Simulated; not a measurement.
# C (Fd-3m): relaxations under a series of pressures from a Python script

How does C (Fd-3m) give way under pressure? Aim: relaxations under a series of pressures, for C (Fd-3m), run from a script.

Computed with an electronic-structure code through its Python package. Level of theory: DFT PBE, plane waves, PAW.

**Experimental background.**

“Characterization of the Materials Synthesized by High Pressure-High Temperature Treatment of a Polymer Derived t-BC2N Ceramic”, 2011, pmc:5448883 quotes, for a powder of C: lattice constant a 3.567 Å.

The results are compared with them further down.

## Step 1: The system

Symmetry: Fd-3m, No. 227, cubic system. The conventional cell has a = 3.567 Å, b = 3.567 Å, c = 3.567 Å, α = 90.00°, β = 90.00°, γ = 90.00°. C (site symmetry -43m) has 4 C at 1.54 Å as nearest neighbours.

c.cif, read by the script:

```cif
data_C
_cell_length_a 2.522066
_cell_length_b 2.522066
_cell_length_c 2.522066
_cell_angle_alpha 60.00000
_cell_angle_beta 60.00000
_cell_angle_gamma 60.00000
_symmetry_space_group_name_H-M 'P 1'
_symmetry_Int_Tables_number 1
loop_
_symmetry_equiv_pos_as_xyz
'x, y, z'
loop_
_atom_site_label
_atom_site_type_symbol
_atom_site_fract_x
_atom_site_fract_y
_atom_site_fract_z
C1 C    0.000000    0.000000    0.000000
C2 C    0.250000    0.250000    0.250000
```

## Step 2: The script

Contents of c.py:

```python
"""Volume and enthalpy of C against pressure."""

import dft as az
from ase.io import read
import numpy as np
import pandas as pd

def edges_and_angles(cell):
    cell = np.asarray(cell)
    a, b, c = np.linalg.norm(cell, axis=1)
    cosines = cell[1] @ cell[2] / (b * c), cell[0] @ cell[2] / (a * c), cell[0] @ cell[1] / (a * b)
    return (a, b, c, *np.degrees(np.arccos(cosines)))


def main() -> None:
    atoms = read("c.cif")
    material = az.Crystal.from_ase(atoms)

    setup = material.calculation().kpoints(8).occupations("Fixed")

    # H = F + PV, with 1 GPa A^3 = 1/160.21766 eV
    rows = []
    for pressure in [0, 2, 4, 6, 8]:
        out = setup.relax(cell=True, pressure=pressure, force_tolerance=0.005, max_steps=60).run(threads=1, backend="cpu")
        cell = out.lattice.cell_ang
        n_atoms = len(out.lattice.sites)
        volume = abs(np.linalg.det(cell)) / n_atoms
        enthalpy = out.report["free_energy_ev"] / n_atoms + pressure * volume / 160.21766
        rows.append((pressure, volume, enthalpy, *edges_and_angles(cell)))
        print(f"{pressure} GPa done: {volume:.4f} A^3/atom")

    table = pd.DataFrame(rows, columns=["P_GPa", "V_A3_atom", "H_eV_atom", "a", "b", "c", "alpha", "beta", "gamma"])
    print(table.round(4).to_string(index=False))
    p, v = np.array([row[0] for row in rows], float), np.array([row[1] for row in rows])
    print("mean bulk modulus between rows (GPa):", np.round(-np.diff(p) / np.diff(np.log(v)), 1))


if __name__ == "__main__":
    main()
```

## Step 3: Running it

Run with:

```bash
$ python c.py
```

Output:

```text
DeckWarning: basis.ecutwfc = 420 eV, auto-derived from the records' recommended cutoffs: set by C (normal level)
0 GPa done: 5.6952 A^3/atom
2 GPa done: 5.6691 A^3/atom
4 GPa done: 5.6436 A^3/atom
6 GPa done: 5.6187 A^3/atom
8 GPa done: 5.5943 A^3/atom
 P_GPa  V_A3_atom  H_eV_atom      a      b      c  alpha  beta  gamma
     0     5.6952  -250.8075 2.5255 2.5255 2.5255   60.0  60.0   60.0
     2     5.6691  -250.7365 2.5217 2.5217 2.5217   60.0  60.0   60.0
     4     5.6436  -250.6660 2.5179 2.5179 2.5179   60.0  60.0   60.0
     6     5.6187  -250.5957 2.5142 2.5142 2.5142   60.0  60.0   60.0
     8     5.5943  -250.5257 2.5105 2.5105 2.5105   60.0  60.0   60.0
mean bulk modulus between rows (GPa): [435.6 443.2 452.3 459.8]
```

(Warnings from the package without file and line.)

Wall time 7.6 s (1 thread of Arm Neoverse V1, shared host); peak memory 0.4 GiB.

## Step 4: The engine's runs

One row for each of the 5 runs:

```
run  pressure asked (GPa)  energy from run 1 (meV/atom)  final volume (Å³/atom)  pressure (GPa)  gap on the mesh (eV)  SCF cycles in all  CPU time (s)
  1                     0                          0.00                    5.70            0.00                  4.13                 21           1.4
  2                     2                          0.22                    5.67            2.00                  4.14                 14          0.88
  3                     4                          0.66                    5.64            4.00                  4.15                 21           1.3
  4                     6                          1.42                    5.62            6.00                  4.16                 23           1.4
  5                     8                          2.48                    5.59            8.00                  4.17                 23           1.4
```

## Step 5: How the relaxation of run 1 went

The steps of the relaxation:

| step | energy from step 1 (eV/cell) | largest force component (eV/Å) | pressure (GPa) | volume (Å³) |
| --- | --- | --- | --- | --- |
| 1 | 0.0000 | 0.0000 | 1.79 | 11.34 |
| 2 | 0.0000 | 0.0000 | 0.69 | 11.37 |
| 3 | 0.0000 | 0.0000 | 0.01 | 11.39 |
| 4 | -0.0004 | 0.0000 | 0.06 | 11.39 |
| 5 | -0.0004 | 0.0000 | 0.00 | 11.39 |
| 6 | -0.0004 | 0.0000 | 0.00 | 11.39 |

Step 1 is the start. Steps 4, 6 each repeat the geometry before them on a plane-wave basis chosen anew, so the energy can jump there without any move.

Lengths and angles in the start's conventional setting:

«Before» is this run's own start.

|  | before | after | change |
| --- | --- | --- | --- |
| a (Å) | 3.567 | 3.572 | +0.1 % |
| b (Å) | 3.567 | 3.572 | +0.1 % |
| c (Å) | 3.567 | 3.572 | +0.1 % |
| volume (Å³/atom) | 5.67 | 5.70 | +0.4 % |
| shortest distance (Å) | 1.544 | 1.547 | +0.1 % |
| space group (0.01 Å) | Fd-3m | Fd-3m | same |

Forces and stress were held to the start's 48 operations: a distortion of lower symmetry was not tested.

## Step 6: How the relaxation of run 5 went

Relaxation path:

| step | energy from step 1 (eV/cell) | largest force component (eV/Å) | pressure (GPa) | volume (Å³) |
| --- | --- | --- | --- | --- |
| 1 | 0.0000 | 0.0000 | 1.79 | 11.34 |
| 2 | 0.0016 | 0.0000 | 5.69 | 11.25 |
| 3 | 0.0036 | 0.0000 | 8.04 | 11.19 |
| 4 | 0.0045 | 0.0000 | 7.90 | 11.19 |
| 5 | 0.0046 | 0.0000 | 8.00 | 11.19 |
| 6 | 0.0046 | 0.0000 | 8.00 | 11.19 |

Step 1 is the start. Steps 4, 6 each repeat the geometry before them on a plane-wave basis chosen anew, so the energy can jump there without any move.

Lengths and angles in the start's conventional setting:

«Before» is this run's own start.

|  | before | after | change |
| --- | --- | --- | --- |
| a (Å) | 3.567 | 3.550 | -0.5 % |
| b (Å) | 3.567 | 3.550 | -0.5 % |
| c (Å) | 3.567 | 3.550 | -0.5 % |
| volume (Å³/atom) | 5.67 | 5.59 | -1.4 % |
| shortest distance (Å) | 1.544 | 1.537 | -0.5 % |
| space group (0.01 Å) | Fd-3m | Fd-3m | same |

The run keeps the 48 symmetry operations of the start, so it could not have lowered the symmetry.

Under a set pressure the enthalpy E + pV is minimised, so E itself may rise.

## Step 7: Results

| quantity | value |
| --- | --- |
| bulk modulus between neighbouring pressures | 435.6 to 459.8 GPa |
| runs compared | 5 |
| range of energy | 2.48 meV/atom |

In words: The crystal stiffens as it is compressed. The volume falls from 5.70 Å³ an atom at 0 GPa to 5.59 at 8 GPa, by 1.8 %. Between 0 and 2 GPa, -V dP/dV is about 436 GPa, a mean over that step. Measured lattice constant a of C: 3.567 Å (powder; quoted in “Characterization of the Materials Synthesized by High Pressure-High Temperature Treatment of a Polymer Derived t-BC2N Ceramic”, 2011, pmc:5448883). This calculation gives 3.572 Å (+0.1 %). That is the cell relaxed with PBE, without thermal expansion or zero-point motion. In run 1, the volume grew by 0.4 % over 3 moves, and the space group stayed Fd-3m. In run 5, the volume shrank by 1.4 % over 3 moves under the 8 GPa asked, and the space group stayed Fd-3m. What to keep in mind:
- At a fixed pressure a relaxation lowers the enthalpy F + PV, while F alone can rise.
- Edges and angles that the script prints are those of the cell as typed, here a primitive one.
- No functional is typed, so the default, PBE, holds.
- Symmetry holds the cell in this phase, so another phase that may be stable under pressure is not reached.
